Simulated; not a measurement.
# CaAlO: what a guessed cell relaxes into, part 2 of 3

Where does this trial cell of CaAlO go when cell and atoms are let free?

DFT PBE, scalar-relativistic, plane waves, PAW. Earlier steps stand in the parts before.

**4. Full relaxation**

input.yaml

```yaml
crystal:
  lattice:
    - [4.1745959, 0.0, 0.0]
    - [-2.08729795, 3.6153061, 0.0]
    - [0.0, 0.0, 6.77359183]
  atoms:
    - { symbol: Ca, position: [0.0, 0.0, 0.0] }
    - { symbol: Ca, position: [0.0, 0.0, 0.5] }
    - { symbol: Al, position: [0.33333333, 0.66666667, 0.25] }
    - { symbol: Al, position: [0.66666667, 0.33333333, 0.75] }
    - { symbol: O, position: [0.33333333, 0.66666667, 0.75] }
    - { symbol: O, position: [0.66666667, 0.33333333, 0.25] }
basis:
  ecutwfc: 420
kpoints:
  mp_grid: { grid: [12, 12, 6] }
hamiltonian:
  xc: pbe
scf:
  occupations: { method: gaussian, width: 0.1 }
output:
  forces: true
  stress: true
  eigenvalues: true
relax:
  adjacent_minimum: "off"
  f_tol: 0.01
  max_steps: 80
  cell: { stress_tol: 0.05 }
```

Started as:

```sh
> dft run input.yaml --threads 1 --pin off --max-ram 2560MiB --backend cpu --events-out ev --progress --plain --runs-dir out
```

Log:

```text
Warning: RAYON_NUM_THREADS=1 ignored (pool sized by the plan → 1); use --threads N
Engine: dft, x86_64-unknown-linux-gnu
Pseudopotentials: kind: paw
Pseudopotential: Ca, paw, valence charge 10, recommended cutoff 420 eV (normal), Ca.paw
Pseudopotential: Al, paw, valence charge 3, recommended cutoff 420 eV (normal), Al.paw
Pseudopotential: O, paw, valence charge 6, recommended cutoff 420 eV (normal), O.paw
Functional definition: PBE
  parameter kappa = 0.804
  parameter beta = 0.06672455060314922
  exchange = pbe_x(kappa = kappa, mu = beta*pi^2/3)
  correlation = pbe_c(beta = beta)
Crystal: 6 atoms, lattice volume = 102.230 Å³
Basis set: ecut = 420 eV, 1985 PW (Γ), exchange–correlation on 60×60×96 points (8 copies of the dense FFT grid, shifted against one another)
Bands: 25, of which v1, the nominal top of the filled ones, is band 19 counted from 1 (18 counted from 0)
Symmetry: 24 space group operations
Space group: P63/mmc (ITA 194), of the structure as read, at distance tolerance 4.7e-5 Å
k-points: 76 of 864
Non-local potential: Ca, projectors of the file, l = 0: 3, l = 1: 2, l = 2: 2
Non-local potential: Al, projectors of the file, l = 0: 2, l = 1: 2, l = 2: 1
Non-local potential: O, projectors of the file, l = 0: 2, l = 1: 2, l = 2: 1
PAW form: soft (Blöchl's): semilocal exchange-correlation on the pseudo side does not see the compensation charge
PAW one-centre angular grid: Ca, 110 points (default); XC on 64 Gauss nodes
PAW one-centre angular grid: Al, 110 points (default); XC on 64 Gauss nodes
PAW one-centre angular grid: O, 110 points (default); XC on 64 Gauss nodes
Initial density: superposition of atomic densities (neutral atoms: chi_scale 0, normalization atom), corrected by the library's trained network
Initial wavefunctions: pseudopotential atomic-orbital guess
Functional: x = pbe(κ = 0.804, μ = 0.2195149727645171), c = pbe(β = 0.06672455060314922)
SCF iter   1: F=—  HF=-5841.178607 eV  |F-HF|=—  |Δ(HF+E_count)|=         —  Δρ=6.51e-3  dr2=7.59e-2  ethr=1.77e-3  ⟨swp⟩=7.9  Hψ=10324  notcnv=0
preconditioner: auto → Kerker (q_TF=auto, 2.313 Å⁻¹)  [metal: Δε(μ)=0.021 eV  Ē_g=5.311 eV  σ=0.100 eV  W_gap=0.12  n_scr=22 (ndim 8)  ℏωp=15.6 eV  f_vac=0.000  D(μ)=4.00/eV (n_scr^D=34)]
SCF iter   2: F=—  HF=-5841.168273 eV  |F-HF|=—  |Δ(HF+E_count)|=   1.03e-2  Δρ=4.02e-3  dr2=3.06e-2  ethr=2.00e-4  ⟨swp⟩=1.0  Hψ=2508  notcnv=0  defer=1
SCF iter   3: F=—  HF=-5841.161979 eV  |F-HF|=—  |Δ(HF+E_count)|=   6.29e-3  Δρ=1.05e-3  dr2=1.09e-3  ethr=8.06e-5  ⟨swp⟩=2.4  Hψ=2543  notcnv=0  defer=1
SCF iter   4: F=—  HF=-5841.161907 eV  |F-HF|=—  |Δ(HF+E_count)|=   7.25e-5  Δρ=3.60e-4  dr2=1.25e-4  ethr=2.87e-6  ⟨swp⟩=2.4  Hψ=2854  notcnv=0  defer=1
SCF iter   5: F=—  HF=-5841.161930 eV  |F-HF|=—  |Δ(HF+E_count)|=   2.30e-5  Δρ=9.73e-5  dr2=9.85e-6  ethr=3.29e-7  ⟨swp⟩=2.1  Hψ=2372  notcnv=0  defer=1
SCF iter   6: F=—  HF=-5841.161954 eV  |F-HF|=—  |Δ(HF+E_count)|=   2.39e-5  Δρ=1.82e-5  dr2=3.56e-7  ethr=2.59e-8  ⟨swp⟩=2.1  Hψ=2548  notcnv=0  defer=3
SCF iter   7: F=-5841.161954 eV  HF=-5841.161954 eV  |F-HF|=3.95e-9  |Δ(HF+E_count)|=   5.81e-9  Δρ=2.66e-6  dr2=1.11e-8  ethr=2.63e-10  ⟨swp⟩=8.2  Hψ=8591  notcnv=0
SCF 1 converged in 7 iterations: F = -5841.161954 eV  dr2 = 1.11e-8
relax step   1: F+E_penalty+E_count = -5841.16195385 eV  Δ(F+E_penalty+E_count) = +0.000e0 eV  max|allowed force component| = 7.463e-16 eV/Å  Δτ_max = 0.0000 Å  P = +3.577 GPa  Ω = 102.230 Å³  (7 SCF iters, dr2 threshold 1.00e-7 eV, accepted)
[... from here on, the SCF cycles and remarks between the steps are left out ...]
relax step   2: F+E_penalty+E_count = -5841.67599746 eV  Δ(F+E_penalty+E_count) = -5.140e-1 eV  max|allowed force component| = 5.921e-16 eV/Å  Δτ_max = 0.0000 Å  P = +1.213 GPa  Ω = 105.532 Å³  energy of the carried Pulay correction = -5.397e-3 eV  (6 SCF iters, dr2 threshold 6.00e-7 eV, accepted)
relax step   3: F+E_penalty+E_count = -5842.25090113 eV  Δ(F+E_penalty+E_count) = -5.749e-1 eV  max|allowed force component| = 9.622e-16 eV/Å  Δτ_max = 0.0000 Å  P = +1.022 GPa  Ω = 105.180 Å³  energy of the carried Pulay correction = -5.033e-3 eV  (6 SCF iters, dr2 threshold 6.00e-7 eV, accepted)
relax step   4: F+E_penalty+E_count = -5842.73633876 eV  Δ(F+E_penalty+E_count) = -4.854e-1 eV  max|allowed force component| = 5.921e-16 eV/Å  Δτ_max = 0.0000 Å  P = +0.960 GPa  Ω = 104.518 Å³  energy of the carried Pulay correction = -4.183e-3 eV  (6 SCF iters, dr2 threshold 6.00e-7 eV, accepted)
relax step   5: F+E_penalty+E_count = -5843.09645713 eV  Δ(F+E_penalty+E_count) = -3.601e-1 eV  max|allowed force component| = 4.441e-16 eV/Å  Δτ_max = 0.0000 Å  P = +0.632 GPa  Ω = 104.093 Å³  energy of the carried Pulay correction = -3.706e-3 eV  (6 SCF iters, dr2 threshold 6.00e-7 eV, accepted)
relax step   6: F+E_penalty+E_count = -5843.33119314 eV  Δ(F+E_penalty+E_count) = -2.347e-1 eV  max|allowed force component| = 4.441e-16 eV/Å  Δτ_max = 0.0000 Å  P = +0.466 GPa  Ω = 103.099 Å³  energy of the carried Pulay correction = -2.323e-3 eV  (6 SCF iters, dr2 threshold 6.00e-7 eV, accepted)
relax step   7: F+E_penalty+E_count = -5843.43517372 eV  Δ(F+E_penalty+E_count) = -1.040e-1 eV  max|allowed force component| = 5.489e-16 eV/Å  Δτ_max = 0.0000 Å  P = +0.610 GPa  Ω = 101.273 Å³  energy of the carried Pulay correction = +4.163e-4 eV  (6 SCF iters, dr2 threshold 6.00e-7 eV, accepted)
relax step   8: F+E_penalty+E_count = -5843.43447464 eV  Δ(F+E_penalty+E_count) = +6.991e-4 eV  max|allowed force component| = 3.701e-16 eV/Å  Δτ_max = 0.0000 Å  P = -0.750 GPa  Ω = 102.556 Å³  energy of the carried Pulay correction = -1.717e-3 eV  (6 SCF iters, dr2 threshold 6.00e-7 eV, accepted)
relax step   9: F+E_penalty+E_count = -5843.43810000 eV  Δ(F+E_penalty+E_count) = -3.625e-3 eV  max|allowed force component| = 5.181e-16 eV/Å  Δτ_max = 0.0000 Å  P = +0.032 GPa  Ω = 101.649 Å³  energy of the carried Pulay correction = -2.375e-4 eV  (6 SCF iters, dr2 threshold 6.00e-7 eV, accepted)
relax step  10: F+E_penalty+E_count = -5843.90894099 eV  Δ(F+E_penalty+E_count) = -4.708e-1 eV  max|allowed force component| = 4.379e-16 eV/Å  Δτ_max = 0.0000 Å  P = +3.630 GPa  Ω = 101.649 Å³  stress off target by 1.01e1 GPa  SCF on the basis re-selected at this cell (its energy is not comparable with the rows above)  (8 SCF iters)
relax step  11: F+E_penalty+E_count = -5844.11899263 eV  Δ(F+E_penalty+E_count) = -2.101e-1 eV  max|allowed force component| = 3.269e-16 eV/Å  Δτ_max = 0.0000 Å  P = +3.124 GPa  Ω = 102.613 Å³  energy of the carried Pulay correction = -2.098e-3 eV  (6 SCF iters, dr2 threshold 6.00e-7 eV, accepted)
relax step  12: F+E_penalty+E_count = -5844.27368080 eV  Δ(F+E_penalty+E_count) = -1.547e-1 eV  max|allowed force component| = 3.269e-16 eV/Å  Δτ_max = 0.0000 Å  P = +1.613 GPa  Ω = 105.010 Å³  energy of the carried Pulay correction = -6.260e-3 eV  (6 SCF iters, dr2 threshold 6.00e-7 eV, accepted)
relax step  13: F+E_penalty+E_count = -5844.37542814 eV  Δ(F+E_penalty+E_count) = -1.017e-1 eV  max|allowed force component| = 1.280e-16 eV/Å  Δτ_max = 0.0000 Å  P = +1.117 GPa  Ω = 106.103 Å³  energy of the carried Pulay correction = -8.494e-3 eV  (6 SCF iters, dr2 threshold 6.00e-7 eV, accepted)
relax step  14: F+E_penalty+E_count = -5844.42408102 eV  Δ(F+E_penalty+E_count) = -4.865e-2 eV  max|allowed force component| = 2.159e-16 eV/Å  Δτ_max = 0.0000 Å  P = +0.451 GPa  Ω = 107.486 Å³  energy of the carried Pulay correction = -1.112e-2 eV  (6 SCF iters, dr2 threshold 6.00e-7 eV, accepted)
relax step  15: F+E_penalty+E_count = -5844.42864727 eV  Δ(F+E_penalty+E_count) = -4.566e-3 eV  max|allowed force component| = 1.496e-16 eV/Å  Δτ_max = 0.0000 Å  P = -0.076 GPa  Ω = 108.459 Å³  energy of the carried Pulay correction = -1.282e-2 eV  (6 SCF iters, dr2 threshold 6.00e-7 eV, accepted)
relax step  16: F+E_penalty+E_count = -5844.42897371 eV  Δ(F+E_penalty+E_count) = -3.264e-4 eV  max|allowed force component| = 2.405e-16 eV/Å  Δτ_max = 0.0000 Å  P = +0.081 GPa  Ω = 108.229 Å³  energy of the carried Pulay correction = -1.249e-2 eV  (6 SCF iters, dr2 threshold 2.02e-8 eV, rejected (line search))
relax step  17: F+E_penalty+E_count = -5844.42879565 eV  Δ(F+E_penalty+E_count) = -1.484e-4 eV  max|allowed force component| = 1.843e-16 eV/Å  Δτ_max = 0.0000 Å  P = -0.019 GPa  Ω = 108.375 Å³  energy of the carried Pulay correction = -1.270e-2 eV  (7 SCF iters, accepted)
relax step  18: F+E_penalty+E_count = -5844.53185548 eV  Δ(F+E_penalty+E_count) = -1.031e-1 eV  max|allowed force component| = 2.228e-16 eV/Å  Δτ_max = 0.0000 Å  P = +0.993 GPa  Ω = 108.375 Å³  stress off target by 2.60e0 GPa  SCF on the basis re-selected at this cell (its energy is not comparable with the rows above)  (7 SCF iters)
relax step  19: F+E_penalty+E_count = -5844.55323479 eV  Δ(F+E_penalty+E_count) = -2.138e-2 eV  max|allowed force component| = 3.701e-16 eV/Å  Δτ_max = 0.0000 Å  P = +0.622 GPa  Ω = 109.487 Å³  energy of the carried Pulay correction = -1.858e-3 eV  (6 SCF iters, dr2 threshold 6.00e-7 eV, accepted)
relax step  20: F+E_penalty+E_count = -5844.57086296 eV  Δ(F+E_penalty+E_count) = -1.763e-2 eV  max|allowed force component| = 1.133e-16 eV/Å  Δτ_max = 0.0000 Å  P = +0.278 GPa  Ω = 110.925 Å³  energy of the carried Pulay correction = -4.535e-3 eV  (6 SCF iters, dr2 threshold 6.00e-7 eV, accepted)
relax step  21: F+E_penalty+E_count = -5844.57333157 eV  Δ(F+E_penalty+E_count) = -2.469e-3 eV  max|allowed force component| = 9.261e-17 eV/Å  Δτ_max = 0.0000 Å  P = +0.052 GPa  Ω = 111.983 Å³  energy of the carried Pulay correction = -6.675e-3 eV  (6 SCF iters, dr2 threshold 6.00e-7 eV, accepted)
relax step  22: F+E_penalty+E_count = -5844.57314550 eV  Δ(F+E_penalty+E_count) = +1.861e-4 eV  max|allowed force component| = 3.116e-16 eV/Å  Δτ_max = 0.0000 Å  P = +0.006 GPa  Ω = 112.087 Å³  energy of the carried Pulay correction = -6.880e-3 eV  (6 SCF iters, dr2 threshold 7.38e-9 eV, accepted)
relax step  23: F+E_penalty+E_count = -5844.58586646 eV  Δ(F+E_penalty+E_count) = -1.272e-2 eV  max|allowed force component| = 2.222e-16 eV/Å  Δτ_max = 0.0000 Å  P = +0.091 GPa  Ω = 112.087 Å³  stress off target by 3.39e-1 GPa  SCF on the basis re-selected at this cell (its energy is not comparable with the rows above)  (6 SCF iters)
relax step  24: F+E_penalty+E_count = -5844.58617942 eV  Δ(F+E_penalty+E_count) = -3.130e-4 eV  max|allowed force component| = 2.192e-16 eV/Å  Δτ_max = 0.0000 Å  P = +0.014 GPa  Ω = 112.576 Å³  energy of the carried Pulay correction = -7.941e-4 eV  (6 SCF iters, dr2 threshold 2.87e-7 eV, accepted)
relax step  25: F+E_penalty+E_count = -5844.58605642 eV  Δ(F+E_penalty+E_count) = +1.230e-4 eV  max|allowed force component| = 2.220e-16 eV/Å  Δτ_max = 0.0000 Å  P = +0.001 GPa  Ω = 112.668 Å³  energy of the carried Pulay correction = -9.479e-4 eV  (6 SCF iters, dr2 threshold 7.61e-9 eV, accepted)
relax step  26: F+E_penalty+E_count = -5844.58710467 eV  Δ(F+E_penalty+E_count) = -1.048e-3 eV  max|allowed force component| = 1.856e-16 eV/Å  Δτ_max = 0.0000 Å  P = +0.006 GPa  Ω = 112.668 Å³  stress off target by 3.24e-2 GPa  SCF on the basis re-selected at this cell (its energy is not comparable with the rows above)  (8 SCF iters)
basis re-selected at this cell: Δ(F+E_penalty+E_count) = -1.048e-3 eV, ΔP = +0.005 GPa vs the last step (what re-selecting the basis moved, of the pressure what is left beyond the Pulay correction that the steps carried, after the strain that the cell walked since its last selection, with what the two solves' SCF thresholds leave and, on support functions, any second-order correction that the steps lacked; it is no measure of the basis error at this ecutwfc). This SCF's stress stands 3.24e-2 GPa from its target on what of the cell is left free (relax.cell.stress_tol is 5.00e-2 GPa) and its largest allowed force component is 1.86e-16 eV/Å (relax.f_tol is 1.00e-2 eV/Å): within both
SCF converged after 8 iterations
Free energy (F): -5844.587105 eV
Harris-Foulkes:  -5844.587105 eV  (|F-HF|=9.09e-13)
Internal energy: -5844.561191 eV  (E = F + TS)
E sigma→0 (E₀):  -5844.574148 eV
Entropy (-TS):   -0.025914 eV (-4.319 meV/atom)
Fermi energy:    7.470336 eV
--- Per-component energies (eV) ---
  E_band       = -306.925277
  E_kinetic    = 952.653361
  E_local      = -2305.785964  (includes V_loc(G=0)·N_el)
  E_nonlocal   = 242.877038
  E_hartree    = 798.913188
  E_xc         = -501.206919
  E_vxc        = -588.262318  (∫ρ·V_xc dr)
  E_paw        = -2965.916321  (= ΣΔE_a)
  E_vpaw       = -206.238457  (= ΣTr[D̂ρ^β])
  E_aug_tail   = 0.004686  (compensation charges beyond the density's cutoff)
  E_ewald      = -2066.100260
  E_smearing   = -0.025914  (= −TS)
  E_closure    = 0.000000  (closes the sum)
  Σ components = -5844.587105   (vs F -5844.587105, Δ=0.00e0)
--- Forces (eV/Å), atoms counted from 1 ---
  atom   1  Ca    -0.00000000    -0.00000000     0.00000000
  atom   2  Ca    -0.00000000     0.00000000     0.00000000
  atom   3  Al    -0.00000000     0.00000000     0.00000000
  atom   4  Al     0.00000000    -0.00000000     0.00000000
  atom   5  O      0.00000000     0.00000000     0.00000000
  atom   6  O      0.00000000    -0.00000000    -0.00000000
  max |Σ_I F_I| component: 4.63e-18 eV/Å
--- Stress (GPa, compression-positive) ---
       -0.006641       0.000000      -0.000000
        0.000000      -0.006641       0.000000
       -0.000000       0.000000       0.032439
  P = ⅓ Tr σ = 0.0064 GPa (0.064 kbar)
--- Band table (eV; the first three rows and the last of 76) ---
  k-point 0: bands = ["-33.7258", "-33.7258", "-14.8345", "-14.8101", "-14.5489", "-14.5489", "-14.5488", "-14.5488", "-12.6814", "-12.6426", "1.2013", "1.7580", "1.9794", "1.9794", "1.9851", "1.9851", "3.3011", "4.6437", "5.9594", "7.0924", "9.2273", "9.6820", "10.5709", "10.5709", "10.5759"]
  k-point 1: bands = ["-33.7258", "-33.7258", "-14.8329", "-14.8118", "-14.5489", "-14.5489", "-14.5488", "-14.5488", "-12.6788", "-12.6452", "1.2288", "1.7031", "1.9799", "1.9799", "1.9846", "1.9846", "3.3897", "4.5219", "6.0732", "7.0300", "9.2597", "9.6518", "10.5716", "10.5716", "10.5760"]
  k-point 2: bands = ["-33.7258", "-33.7258", "-14.8285", "-14.8163", "-14.5489", "-14.5489", "-14.5488", "-14.5488", "-12.6716", "-12.6522", "1.3083", "1.5742", "1.9809", "1.9809", "1.9836", "1.9836", "3.6183", "4.2442", "6.3269", "6.8576", "9.3455", "9.5701", "10.5735", "10.5735", "10.5761"]
  k-point 75: bands = ["-33.6692", "-33.6692", "-14.8245", "-14.8245", "-14.8232", "-14.8232", "-14.7362", "-14.7362", "-12.2347", "-12.2347", "-0.1066", "-0.1066", "0.3579", "0.3579", "2.7601", "2.7601", "7.3385", "7.3385", "7.9158", "7.9158", "9.1789", "9.1789", "9.6347", "9.6347", "9.9402"]
--- Relaxed structure (22 steps of the walk, 21 accepted, 4 SCFs on fresh bases) ---
  F+E_penalty+E_count = -5844.58710467 eV   max|allowed force component| = 1.856e-16 eV/Å   (the final SCF, on the basis selected at the relaxed cell)
  cell:  # Å, volume = 112.6683 Å³
    - [3.4298353238682644, 7.107155952477952e-33, 2.041874441992153e-33]
    - [-1.7149176619341322, 2.970324521267145, 2.3859952649510304e-34]
    - [3.313092900330378e-33, 2.359852136024796e-33, 11.059218243799055]
  atoms:
    - { symbol: Ca, position: [-4.6474045632077594e-33, -4.175158484995774e-33, 1.579413842141277e-36] }
    - { symbol: Ca, position: [-2.8071483685471154e-33, -1.6403201065453882e-33, 0.5] }
    - { symbol: Al, position: [0.33333333333333326, 0.6666666666666665, 0.25] }
    - { symbol: Al, position: [0.6666666666666665, 0.33333333333333326, 0.7499999999999999] }
    - { symbol: O, position: [0.33333333333333326, 0.6666666666666665, 0.7499999999999999] }
    - { symbol: O, position: [0.6666666666666665, 0.33333333333333326, 0.25] }
```

It took 10 min on 1 thread of Intel Xeon at 2.50GHz (Skylake/Cascade Lake), shared host; peak memory 0.49 GiB.

Step by step:

| step | energy from step 1 (eV/cell) | largest force component (eV/Å) | pressure (GPa) | volume (Å³) |
| --- | --- | --- | --- | --- |
| 1 | 0.0000 | 0.0000 | 3.58 | 102.23 |
| 2 | -0.5140 | 0.0000 | 1.21 | 105.53 |
| 3 | -1.0889 | 0.0000 | 1.02 | 105.18 |
| 4 | -1.5744 | 0.0000 | 0.96 | 104.52 |
| 5 | -1.9345 | 0.0000 | 0.63 | 104.09 |
| 6 | -2.1692 | 0.0000 | 0.47 | 103.10 |
| 7 | -2.2732 | 0.0000 | 0.61 | 101.27 |
| 8 | -2.2725 | 0.0000 | -0.75 | 102.56 |
| 9 | -2.2761 | 0.0000 | 0.03 | 101.65 |
| 10 | -2.7470 | 0.0000 | 3.63 | 101.65 |
| 11 | -2.9570 | 0.0000 | 3.12 | 102.61 |
| 12 | -3.1117 | 0.0000 | 1.61 | 105.01 |
| 13 | -3.2135 | 0.0000 | 1.12 | 106.10 |
| 14 | -3.2621 | 0.0000 | 0.45 | 107.49 |
| 15 | -3.2667 | 0.0000 | -0.08 | 108.46 |
| 16 | -3.2670 | 0.0000 | 0.08 | 108.23 |
| 17 | -3.2668 | 0.0000 | -0.02 | 108.38 |
| 18 | -3.3699 | 0.0000 | 0.99 | 108.38 |
| 19 | -3.3913 | 0.0000 | 0.62 | 109.49 |
| 20 | -3.4089 | 0.0000 | 0.28 | 110.93 |
| 21 | -3.4114 | 0.0000 | 0.05 | 111.98 |
| 22 | -3.4112 | 0.0000 | 0.01 | 112.09 |
| 23 | -3.4239 | 0.0000 | 0.09 | 112.09 |
| 24 | -3.4242 | 0.0000 | 0.01 | 112.58 |
| 25 | -3.4241 | 0.0000 | 0.00 | 112.67 |
| 26 | -3.4252 | 0.0000 | 0.01 | 112.67 |

Step 1 is the start. Steps 10, 18, 23, 26 each repeat the geometry before them on a plane-wave basis chosen anew, so the energy can jump there without any move. Step 16 was tried and not accepted.

|  | before | after | change |
| --- | --- | --- | --- |
| a (Å) | 4.175 | 3.430 | -17.8 % |
| b (Å) | 4.175 | 3.430 | -17.8 % |
| c (Å) | 6.774 | 11.059 | +63.3 % |
| volume (Å³/atom) | 17.04 | 18.78 | +10.2 % |
| shortest distance (Å) | 2.410 | 1.980 | -17.8 % |
| space group (0.01 Å) | P6_3/mmc | P6_3/mmc | same |

Forces and stress were held to the start's 24 operations: a distortion of lower symmetry was not tested.

[end of part 2 of 3]
